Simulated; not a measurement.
# MoRu3: relaxation and properties

Aim: for MoRu3, find the equilibrium cell and see whether it has a gap, which orbitals make up the states near it and how charge is shared.

Program: an electronic-structure code. Level of theory: DFT r2SCAN, scalar-relativistic, plane waves, PAW. These are calculated values, not measurements.

### Step 1. Starting point

It takes space group P6_3/mmc (No. 194, hexagonal). Conventional cell: a = 5.464 Å, b = 5.464 Å, c = 4.342 Å, α = 90.00°, β = 90.00°, γ = 120.00°. Mo (site symmetry -6m2) is surrounded by 12 Ru at 2.69 to 2.73 Å. Around Ru (site symmetry mm2) lie 8 Ru at 2.68 to 2.74 Å and 4 Mo at 2.69 to 2.73 Å.

Coordinates:

```xyz
8
Lattice="5.4642 0.0000 0.0000 -2.7321 4.7321 0.0000 0.0000 0.0000 4.3415" Properties=species:S:1:pos:R:3 pbc="T T T"
Mo    2.7321    1.5774    1.0854
Mo    0.0000    3.1547    3.2561
Ru    4.1026    0.7861    3.2561
Ru    1.3616    0.7861    3.2561
Ru    2.7321    3.1599    3.2561
Ru   -1.3705    3.9460    1.0854
Ru    1.3705    3.9460    1.0854
Ru    0.0000    1.5722    1.0854
```

The structure comes from the Materials Project (structure only).

### Step 2. Quick check of gap, pressure and forces

Contents of input.yaml:

```yaml
crystal:
  lattice:
    - [5.4641810626, 0.0, 0.0]
    - [-2.7320905313, 4.7321196111, 0.0]
    - [0.0, 0.0, 4.34151218]
  atoms:
    - { symbol: Mo, position: [0.66666667, 0.33333333, 0.25] }
    - { symbol: Mo, position: [0.33333333, 0.66666667, 0.75] }
    - { symbol: Ru, position: [0.8338779, 0.1661221, 0.75] }
    - { symbol: Ru, position: [0.3322442, 0.1661221, 0.75] }
    - { symbol: Ru, position: [0.8338779, 0.6677558, 0.75] }
    - { symbol: Ru, position: [0.1661221, 0.8338779, 0.25] }
    - { symbol: Ru, position: [0.6677558, 0.8338779, 0.25] }
    - { symbol: Ru, position: [0.1661221, 0.3322442, 0.25] }
basis:
  ecutwfc: 500
kpoints:
  mp_grid: { grid: [6, 6, 4] }
hamiltonian:
  xc: r2scan
scf:
  occupations: { method: gaussian, width: 0.1 }
output:
  forces: true
  stress: true
  eigenvalues: true
```

Command:

```sh
> dft run input.yaml --threads 2 --pin off --max-ram 5120MiB --backend cpu --events-out ev --progress --plain --runs-dir out
```

Output, cut to the lines that bear on the results:

```text
Warning: RAYON_NUM_THREADS=2 ignored (pool sized by the plan → 2); use --threads N
[...]
Pseudopotentials: kind: paw
Pseudopotential: Mo, paw, valence charge 14, recommended cutoff 500 eV (meta_gga), Mo.paw
Pseudopotential: Ru, paw, valence charge 16, recommended cutoff 500 eV (meta_gga), Ru.paw
Functional definition: r2SCAN
[...]
Crystal: 8 atoms, lattice volume = 112.259 Å³
Basis set: ecut = 500 eV, 2859 PW (Γ), exchange–correlation on 160×160×128 points (64 copies of the dense FFT grid, shifted against one another)
Bands: 75, of which v1, the nominal top of the filled ones, is band 62 counted from 1 (61 counted from 0)
Symmetry: 24 space group operations
[...]
Entropy (-TS):   -0.041391 eV (-5.174 meV/atom)
Fermi energy:    22.552721 eV
[...]
--- Forces (eV/Å), atoms counted from 1 ---
  atom   1  Mo    -0.00000000    -0.00000000     0.00000000
  atom   2  Mo     0.00000000     0.00000000     0.00000000
  atom   3  Ru    -0.00073945     0.00042692    -0.00000000
  atom   4  Ru     0.00073945     0.00042692    -0.00000000
  atom   5  Ru     0.00000000    -0.00085384    -0.00000000
  atom   6  Ru     0.00073945    -0.00042692     0.00000000
  atom   7  Ru    -0.00073945    -0.00042692     0.00000000
  atom   8  Ru    -0.00000000     0.00085384     0.00000000
[...]
--- Stress (GPa, compression-positive) ---
       -0.457627      -0.000000       0.000000
       -0.000000      -0.457627       0.000000
        0.000000       0.000000      -3.739045
  P = ⅓ Tr σ = -1.5514 GPa (-15.514 kbar)
--- Band table (eV; the first three rows and the last of 21) ---
[...]
```

It took 10 s on 2 threads of Arm Neoverse V2, shared host; peak memory 0.69 GiB.

Read-out: pressure -1.6 GPa, largest force 0.00 eV/Å, gap on this mesh none (metal). By this gap the next run takes a mesh of 6×6×8.

(Continued in part 2 of 3.)
